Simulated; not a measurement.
# RuCl2: what a guessed cell relaxes into, part 3 of 4

Where does this trial cell of RuCl2 go when cell and atoms are let free?

DFT PBE, scalar-relativistic, plane waves, PAW. The steps go on from the part before.

## 4. Full relaxation

The end of the coarse run is made exact in the group found at a tolerance of 0.06 Å and reduced to its primitive cell.

input.yaml

```yaml
crystal:
  lattice:
    - [0.0, 4.0022913989, 4.0022913989]
    - [4.0022913989, 0.0, 4.0022913989]
    - [4.0022913989, 4.0022913989, 0.0]
  atoms:
    - { symbol: Ru, position: [0.75, 0.75, 0.75], spin: 3.22 }
    - { symbol: Ru, position: [0.5, 0.5, 0.5], spin: 3.22 }
    - { symbol: Cl, position: [0.125, 0.125, 0.125] }
    - { symbol: Cl, position: [0.625, 0.125, 0.125] }
    - { symbol: Cl, position: [0.125, 0.625, 0.125] }
    - { symbol: Cl, position: [0.125, 0.125, 0.625] }
basis:
  ecutwfc: 420
kpoints:
  mp_grid: { grid: [8, 8, 8] }
hamiltonian:
  xc: pbe
scf:
  occupations: { method: gaussian, width: 0.1 }
output:
  forces: true
  stress: true
  eigenvalues: true
  populations: true
  write_density: true
  write_potential: true
  elf: true
  volumetric_format: npy
magnetization:
  spin_polarized: true
relax:
  adjacent_minimum: "off"
  f_tol: 0.01
  max_steps: 80
  cell: { stress_tol: 0.05 }
```

Started as:

```bash
$ dft run input.yaml --threads 1 --pin off --max-ram 2560MiB --backend cpu --events-out ev --progress --plain --runs-dir out
```

Log:

```text
Warning: RAYON_NUM_THREADS=1 ignored (pool sized by the plan → 1); use --threads N
Engine: dft, x86_64-unknown-linux-gnu
Pseudopotentials: kind: paw
Pseudopotential: Ru, paw, valence charge 16, recommended cutoff 420 eV (normal), Ru.paw
Pseudopotential: Cl, paw, valence charge 7, recommended cutoff 420 eV (normal), Cl.paw
Functional definition: PBE
  parameter kappa = 0.804
  parameter beta = 0.06672455060314922
  exchange = pbe_x(kappa = kappa, mu = beta*pi^2/3)
  correlation = pbe_c(beta = beta)
Crystal: 6 atoms, lattice volume = 128.220 Å³
Basis set: ecut = 420 eV, 2445 PW (Γ), exchange–correlation on 80×80×80 points (8 copies of the dense FFT grid, shifted against one another)
Bands: 40, of which v1, the nominal top of the filled ones, is band 30 counted from 1 (29 counted from 0)
Symmetry: 48 space group operations
Space group: Fd-3m (ITA 227), of the structure as read, at distance tolerance 5.0e-5 Å
Magnetic group: BNS 227.128 (UNI 1630), of the structure as read, at distance tolerance 5.0e-5 Å
k-points: 29 of 512
Non-local potential: Ru, projectors of the file, l = 0: 3, l = 1: 2, l = 2: 2, l = 3: 1
Non-local potential: Cl, projectors of the file, l = 0: 2, l = 1: 2, l = 2: 2
PAW form: soft (Blöchl's): semilocal exchange-correlation on the pseudo side does not see the compensation charge
PAW one-centre angular grid: Ru, 590 points (default); XC on 64 Gauss nodes
PAW one-centre angular grid: Cl, 110 points (default); XC on 64 Gauss nodes
Initial density: superposition of atomic densities (chi_scale 0.1, normalization cell, long waves kept (reshape's long-wave potential 0.02 eV rms))
Starting moments: Σ|m| = 6.44 μB on 2 of 6 sites
Initial wavefunctions: pseudopotential atomic-orbital guess
Functional: x = pbe(κ = 0.804, μ = 0.2195149727645171), c = pbe(β = 0.06672455060314922)
iter 1 solved again at ethr=9.41e-4 eV; its pass at ethr=3.10e-3 eV (dr2=5.65e-1 eV) is discarded
SCF iter   1: F=—  HF=-16065.729477 eV  |F-HF|=—  |Δ(HF+E_count)|=         —  Δρ=1.51e-2 (↑1.28e-2 ↓1.51e-2)  dr2=5.64e-1  dr2_m=9.77e-2  M=5.689 μB ∫|m|=6.061 μB  β_m=0.30  ethr=9.41e-4  ⟨swp⟩=1.1  Hψ=11266  notcnv=0
Mixer restart at iter 1: flushing history
preconditioner: auto → Kerker (q_TF=auto, 2.404 Å⁻¹)  [metal: Δε(μ)=0.011 eV  Ē_g=7.784 eV  σ=0.100 eV  W_gap=0.06  n_scr=26 (ndim 8)  ℏωp=21.8 eV  f_vac=0.000  D(μ)=12.57/eV (n_scr^D=168)]
spin=Collinear: Kerker preconditioning applied to the charge; magnetization (m = ρ↑ − ρ↓) channel mixes plain (no charge-response kernel on spin).
SCF iter   2: F=—  HF=-16065.735252 eV  |F-HF|=—  |Δ(HF+E_count)|=   5.77e-3  Δρ=1.35e-2 (↑8.80e-3 ↓1.35e-2)  dr2=1.56e-1  dr2_m=8.49e-2  M=5.711 μB ∫|m|=6.220 μB  β_m=0.58  ethr=9.40e-4  ⟨swp⟩=1.5  Hψ=2621  notcnv=0
SCF iter   3: F=—  HF=-16065.892419 eV  |F-HF|=—  |Δ(HF+E_count)|=         —  Δρ=1.09e-2 (↑4.10e-3 ↓1.09e-2)  dr2=1.14e-1  dr2_m=5.33e-2  M=5.704 μB ∫|m|=6.612 μB  β_m=0.58  ethr=2.61e-4  ⟨swp⟩=2.6  Hψ=4167  notcnv=0  defer=24
Mixer restart at iter 3: flushing history
SCF iter   4: F=—  HF=-16065.936151 eV  |F-HF|=—  |Δ(HF+E_count)|=   4.37e-2  Δρ=6.43e-3 (↑4.04e-3 ↓6.43e-3)  dr2=2.06e-2  dr2_m=2.34e-2  M=5.462 μB ∫|m|=6.670 μB  β_m=0.79  ethr=1.89e-4  ⟨swp⟩=2.2  Hψ=3177  notcnv=0  defer=72
SCF iter   5: F=—  HF=-16065.991071 eV  |F-HF|=—  |Δ(HF+E_count)|=         —  Δρ=4.65e-3 (↑4.18e-3 ↓4.65e-3)  dr2=3.92e-3  dr2_m=2.13e-2  M=5.006 μB ∫|m|=7.007 μB  β_m=0.79  ethr=3.44e-5  ⟨swp⟩=2.2  Hψ=4205  notcnv=0  defer=157
Mixer restart at iter 5: flushing history
SCF iter   6: F=—  HF=-16065.990334 eV  |F-HF|=—  |Δ(HF+E_count)|=   7.37e-4  Δρ=2.00e-3 (↑1.84e-3 ↓2.00e-3)  dr2=1.31e-3  dr2_m=3.78e-3  M=4.943 μB ∫|m|=7.068 μB  β_m=0.90  ethr=6.53e-6  ⟨swp⟩=2.0  Hψ=3789  notcnv=0  defer=160
SCF iter   7: F=—  HF=-16065.991381 eV  |F-HF|=—  |Δ(HF+E_count)|=   1.05e-3  Δρ=2.03e-4 (↑1.84e-4 ↓2.03e-4)  dr2=1.51e-4  dr2_m=8.95e-6  M=4.909 μB ∫|m|=7.113 μB  β_m=0.87  ethr=2.18e-6  ⟨swp⟩=2.0  Hψ=4074  notcnv=0  defer=161
SCF iter   8: F=—  HF=-16065.991371 eV  |F-HF|=—  |Δ(HF+E_count)|=   1.03e-5  Δρ=8.50e-5 (↑5.51e-5 ↓8.50e-5)  dr2=2.78e-5  dr2_m=1.70e-6  M=4.907 μB ∫|m|=7.114 μB  β_m=0.94  ethr=2.51e-7  ⟨swp⟩=2.1  Hψ=3845  notcnv=0  defer=161
SCF iter   9: F=—  HF=-16065.991376 eV  |F-HF|=—  |Δ(HF+E_count)|=   5.12e-6  Δρ=3.12e-5 (↑2.23e-5 ↓3.12e-5)  dr2=2.69e-6  dr2_m=3.07e-7  M=4.909 μB ∫|m|=7.115 μB  β_m=0.97  ethr=4.63e-8  ⟨swp⟩=2.3  Hψ=3530  notcnv=0  defer=161
SCF iter  10: F=—  HF=-16065.991378 eV  |F-HF|=—  |Δ(HF+E_count)|=   1.56e-6  Δρ=1.04e-5 (↑7.34e-6 ↓1.04e-5)  dr2=6.52e-7  dr2_m=1.47e-8  M=4.909 μB ∫|m|=7.115 μB  β_m=0.98  ethr=4.48e-9  ⟨swp⟩=2.1  Hψ=3546  notcnv=0  defer=161
SCF iter  11: F=—  HF=-16065.991378 eV  |F-HF|=—  |Δ(HF+E_count)|=   3.25e-8  Δρ=2.57e-6 (↑1.74e-6 ↓2.57e-6)  dr2=1.34e-8  dr2_m=2.72e-9  M=4.909 μB ∫|m|=7.115 μB  β_m=0.99  ethr=1.09e-9  ⟨swp⟩=2.0  Hψ=2836  notcnv=0  defer=161
SCF iter  12: F=-16065.991378 eV  HF=-16065.991378 eV  |F-HF|=3.80e-8  |Δ(HF+E_count)|=   2.25e-8  Δρ=2.76e-6 (↑1.18e-6 ↓2.76e-6)  dr2=4.17e-8  dr2_m=1.58e-9  M=4.909 μB ∫|m|=7.115 μB  ethr=2.23e-11  ⟨swp⟩=9.8  Hψ=13782  notcnv=0
SCF 1 converged in 12 iterations: F = -16065.991378 eV  dr2 = 4.17e-8
relax step   1: F+E_penalty+E_count = -16065.99137765 eV  Δ(F+E_penalty+E_count) = +0.000e0 eV  max|allowed force component| = 2.217e-18 eV/Å  Δτ_max = 0.0000 Å  P = +0.267 GPa  Ω = 128.220 Å³  (12 SCF iters, dr2 threshold 1.00e-7 eV, accepted)
[... 16 lines left out ...]
relax step   2: F+E_penalty+E_count = -16065.99201777 eV  Δ(F+E_penalty+E_count) = -6.401e-4 eV  max|allowed force component| = 1.436e-17 eV/Å  Δτ_max = 0.0000 Å  P = +0.052 GPa  Ω = 128.954 Å³  energy of the carried Pulay correction = -8.758e-5 eV  (7 SCF iters, dr2 threshold 1.78e-7 eV, accepted)
[... 12 lines left out ...]
relax step   3: F+E_penalty+E_count = -16065.99202570 eV  Δ(F+E_penalty+E_count) = -7.930e-6 eV  max|allowed force component| = 1.725e-17 eV/Å  Δτ_max = 0.0000 Å  P = +0.000 GPa  Ω = 129.133 Å³  energy of the carried Pulay correction = -1.089e-4 eV  (7 SCF iters, dr2 threshold 6.78e-9 eV, accepted)
[... 12 lines left out ...]
relax step   4: F+E_penalty+E_count = -16065.99213970 eV  Δ(F+E_penalty+E_count) = -1.140e-4 eV  max|allowed force component| = 1.629e-17 eV/Å  Δτ_max = 0.0000 Å  P = -0.000 GPa  Ω = 129.133 Å³  stress off target by 5.43e-5 GPa  SCF on the basis re-selected at this cell (its energy is not comparable with the rows above)  (7 SCF iters)
basis re-selected at this cell: Δ(F+E_penalty+E_count) = -1.140e-4 eV, ΔP = -0.000 GPa vs the last step (what re-selecting the basis moved, of the pressure what is left beyond the Pulay correction that the steps carried, after the strain that the cell walked since its last selection, with what the two solves' SCF thresholds leave and, on support functions, any second-order correction that the steps lacked; it is no measure of the basis error at this ecutwfc). This SCF's stress stands 5.43e-5 GPa from its target on what of the cell is left free (relax.cell.stress_tol is 5.00e-2 GPa) and its largest allowed force component is 1.63e-17 eV/Å (relax.f_tol is 1.00e-2 eV/Å): within both
SCF converged after 7 iterations
Magnetization: 4.9073 μB (32.4536 up, 27.5464 down)
Absolute magnetization: 7.1350 μB (∫|ρ↑−ρ↓|, with the PAW one-centre terms)
Spin contamination: 1.2779 ħ² per cell (⟨S²⟩ above its minimum at these occupations)
Per-site moments (μB) at R_I (Å): [(2.908856066393133, 1.3721326409426355), (2.9088560663931338, 1.372132640942636), (-0.259617261397975, 1.1701586479355426), (-0.2596172613979749, 1.1701586479355426), (-0.25961726139797525, 1.1701586479355426), (-0.2596172613979742, 1.1701586479355426)]
Free energy (F): -16065.992140 eV
Harris-Foulkes:  -16065.992140 eV  (|F-HF|=4.00e-11)
Internal energy: -16065.969756 eV  (E = F + TS)
E sigma→0 (E₀):  -16065.980948 eV
Entropy (-TS):   -0.022383 eV (-3.731 meV/atom)
Fermi energy:    7.620075 eV
--- Per-component energies (eV) ---
  E_band       = -547.731242
  E_kinetic    = 1664.031693
  E_local      = -4873.481652  (includes V_loc(G=0)·N_el)
  E_nonlocal   = 818.673577
  E_hartree    = 1615.451636
  E_xc         = -797.080966
  E_vxc        = -949.251453  (∫ρ·V_xc dr)
  E_paw        = -9564.040702  (= ΣΔE_a)
  E_vpaw       = -438.606998  (= ΣTr[D̂ρ^β])
  E_aug_tail   = 0.000018  (compensation charges beyond the density's cutoff)
  E_ewald      = -4929.523360
  E_smearing   = -0.022383  (= −TS)
  E_closure    = 0.000000  (closes the sum)
  Σ components = -16065.992140   (vs F -16065.992140, Δ=0.00e0)
--- Forces (eV/Å), atoms counted from 1 ---
  atom   1  Ru     0.00000000     0.00000000     0.00000000
  atom   2  Ru    -0.00000000    -0.00000000    -0.00000000
  atom   3  Cl     0.00000000    -0.00000000     0.00000000
  atom   4  Cl     0.00000000    -0.00000000     0.00000000
  atom   5  Cl     0.00000000     0.00000000     0.00000000
  atom   6  Cl     0.00000000     0.00000000    -0.00000000
  max |Σ_I F_I| component: 1.16e-18 eV/Å
--- Stress (GPa, compression-positive) ---
       -0.000054       0.000000       0.000000
        0.000000      -0.000054       0.000000
        0.000000       0.000000      -0.000054
  P = ⅓ Tr σ = -0.0001 GPa (-0.001 kbar)
--- Band table (eV; the first three rows and the last of 58) ---
  k-point 0 ↑: bands = ["-65.7909", "-65.7880", "-35.8691", "-35.8691", "-35.8691", "-35.8527", "-35.8527", "-35.8527", "-8.5230", "-6.3070", "-6.3070", "-6.3070", "1.3899", "2.6550", "2.6550", "2.6550", "3.1032", "3.1032", "5.3788", "5.3788", "5.3788", "5.6973", "5.6973", "6.2593", "6.2700", "6.2700", "6.4234", "6.4234", "6.4234", "7.0386", "7.0386", "7.0386", "8.2223", "8.2223", "8.2223", "11.3045", "11.3045", "11.3045", "12.2175", "16.8545"]
[... 3 lines left out ...]
--- Relaxed structure (3 steps of the walk, 3 accepted, 1 SCFs on fresh bases) ---
  F+E_penalty+E_count = -16065.99213970 eV   max|allowed force component| = 1.629e-17 eV/Å   (the final SCF, on the basis selected at the relaxed cell)
  cell:  # Å, volume = 129.1330 Å³
    - [1.2993198683883754e-33, 4.011767830396625, 4.011767830396625]
    - [4.011767830396625, 9.888206351338003e-34, 4.011767830396625]
    - [4.011767830396625, 4.011767830396625, 4.155912814330466e-34]
  atoms:
    - { symbol: Ru, position: [0.7500000000000001, 0.7500000000000001, 0.7500000000000001] }
    - { symbol: Ru, position: [0.5, 0.5, 0.5] }
    - { symbol: Cl, position: [0.125, 0.125, 0.125] }
    - { symbol: Cl, position: [0.625, 0.125, 0.125] }
    - { symbol: Cl, position: [0.125, 0.625, 0.125] }
    - { symbol: Cl, position: [0.125, 0.125, 0.625] }
--- Löwdin populations: 6 sites ---
  site symbol       q [e]    m [muB]
     0     Ru     15.4040     2.9822
     1     Ru     15.4040     2.9822
     2     Cl      7.2334    -0.2651
     3     Cl      7.2334    -0.2651
     4     Cl      7.2334    -0.2651
     5     Cl      7.2334    -0.2651
  spilling = 0.004307 (of n_electrons = 60.000000)
```

Run time: 4 min. Hardware: 1 thread of Intel Xeon at 2.50GHz (Skylake/Cascade Lake), shared host; peak memory 0.58 GiB.

Relaxation path:

| step | energy from step 1 (eV/cell) | largest force component (eV/Å) | pressure (GPa) | volume (Å³) |
| --- | --- | --- | --- | --- |
| 1 | 0.0000 | 0.0000 | 0.27 | 128.22 |
| 2 | -0.0006 | 0.0000 | 0.05 | 128.95 |
| 3 | -0.0006 | 0.0000 | 0.00 | 129.13 |
| 4 | -0.0008 | 0.0000 | 0.00 | 129.13 |

Step 1 is the start. Step 4 repeats the geometry before it on a plane-wave basis chosen anew for that cell, so its energy need not be comparable with the rows above.

Lengths and angles in the start's conventional setting:

|  | before | after | change |
| --- | --- | --- | --- |
| a (Å) | 8.005 | 8.024 | +0.2 % |
| b (Å) | 8.005 | 8.024 | +0.2 % |
| c (Å) | 8.005 | 8.024 | +0.2 % |
| volume (Å³/atom) | 21.37 | 21.52 | +0.7 % |
| shortest distance (Å) | 2.830 | 2.837 | +0.2 % |
| space group (0.01 Å) | Fd-3m | Fd-3m | same |

The run keeps the 48 symmetry operations of the start, so it could not have lowered the symmetry.

Per atom:

```
atom  moment in the atom's sphere (μB)  Löwdin electrons
 Ru1                              2.91             15.40
 Ru2                              2.91             15.40
 Cl3                             -0.26              7.23
 Cl4                             -0.26              7.23
 Cl5                             -0.26              7.23
 Cl6                             -0.26              7.23
```

The Löwdin counts miss 0.26 of the 60 electrons, which the atomic orbitals do not span, so they are no charges.

The maps below are laid out on this run's own conventional cell (a, b, c = 8.024, 8.024, 8.024 Å).

Density in a lattice plane of the grid's cell (edges 8.02 and 8.02 Å, at 0.125 of the third edge), which holds Cl.

Ten even steps from '0' (0.06 e/Å³) to '9' (1.63 e/Å³):
```
100000000001210000148984
200000000000000000289498
200000000000000000289398
100001210000000000148984
000012321000012321012321
000001210000148984100000
000000000000289398200000
000000000000289498200000
210000000000148984100001
321000012221012221000012
210000148984100000000001
000000289498200000000000
000000289398200000000000
000000148984100001210000
012321012321000012321000
148984100000000001210000
289398200000000000000000
289498200000000000000000
148984100001210000000000
012221000012321000012221
```
Columns run along the first of these edges and rows up along the second, over one cell in 24 and 20 even steps from the bottom left corner. Atoms in the plane (fractional): Cl at (0.12, 0.12), Cl at (0.62, 0.62), Cl at (0.38, 0.38), Cl at (0.88, 0.88).

ELF in the same plane.

Ten even steps from ' ' (0.05) to '@' (0.87):
```
==  ..::::..    ....::::::::..    ::##@@@@@@@@@@
%%::          ..::::::::....      --%%@@%%++##@@
@@--      ....::::::::..          ::%%@@%%==##@@
##::    ..::::::::....    ..::::..  ==@@@@@@@@@@
--    ....::::::....    --**%%%%##--..--##%%%%**
    ....::::::::..    ::##@@@@@@@@@@==  ..::::..
  ..::::::::....      --@@@@##==%%@@%%::        
..::::::::..          ::%%@@##++%%@@%%--      ..
::::::....    ..::::..  ==@@@@@@@@@@##::    ..::
::::....    --##%%@@##--  --##@@%%##--    ....::
::::..    ::##@@@@@@@@@@==  ..::::..    ....::::
....      --%%@@%%++##@@%%::          ..::::::::
          ::%%@@%%==##@@@@--      ....::::::::..
  ..::::..  ==@@@@@@@@@@##::    ..::::::::....  
--**%%%%##--..--##%%%%**--    ....::::::....    
##@@@@@@@@@@==  ..::::..    ....::::::::..    ::
@@@@##==%%@@%%::          ..::::::::....      --
%%@@##++%%@@%%--      ....::::::::..          ::
==@@@@@@@@@@##::    ..::::::::....    ..::::..  
  --##@@%%##--    ....::::::....    --##%%@@##--
```
Columns run along the first of these edges and rows up along the second, over one cell in 24 and 20 even steps from the bottom left corner. Atoms in the plane (fractional): Cl at (0.12, 0.12), Cl at (0.62, 0.62), Cl at (0.38, 0.38), Cl at (0.88, 0.88).

Both are smooth fields of the valence electrons: close to the nuclei they are not physical.

Spin density (up less down) in a lattice plane of the grid's cell (edges 8.02 and 8.02 Å, at 0.125 of the third edge), which holds Cl.

Ten even steps from '0' (-0.14 e/Å³) to '9' (0.29 e/Å³):
```
233333333345754333333101
233333333333443333223200
233334433333333333210222
333345654333333333210123
333347974333333222322233
333345654333332101233333
333333443333222201233333
433333333333200232233334
754333333333210133333345
974333333222322233333347
754333333101233333333345
443333223200233333333333
333333210222233334433333
333333210123333345654333
333222322233333347974333
332101233333333345654333
222201233333333333443333
200232233334433333333333
210133333345754333333333
322233333347974333333222
```
Columns run along the first of these edges and rows up along the second, over one cell in 24 and 20 even steps from the bottom left corner. Atoms in the plane (fractional): Cl at (0.12, 0.12), Cl at (0.62, 0.62), Cl at (0.38, 0.38), Cl at (0.88, 0.88).

Maxima of ELF outside the ion cores: 0.88 in the shell around Cl, 0.7 Å from Cl.

(Part 3 of 4 ends here.)
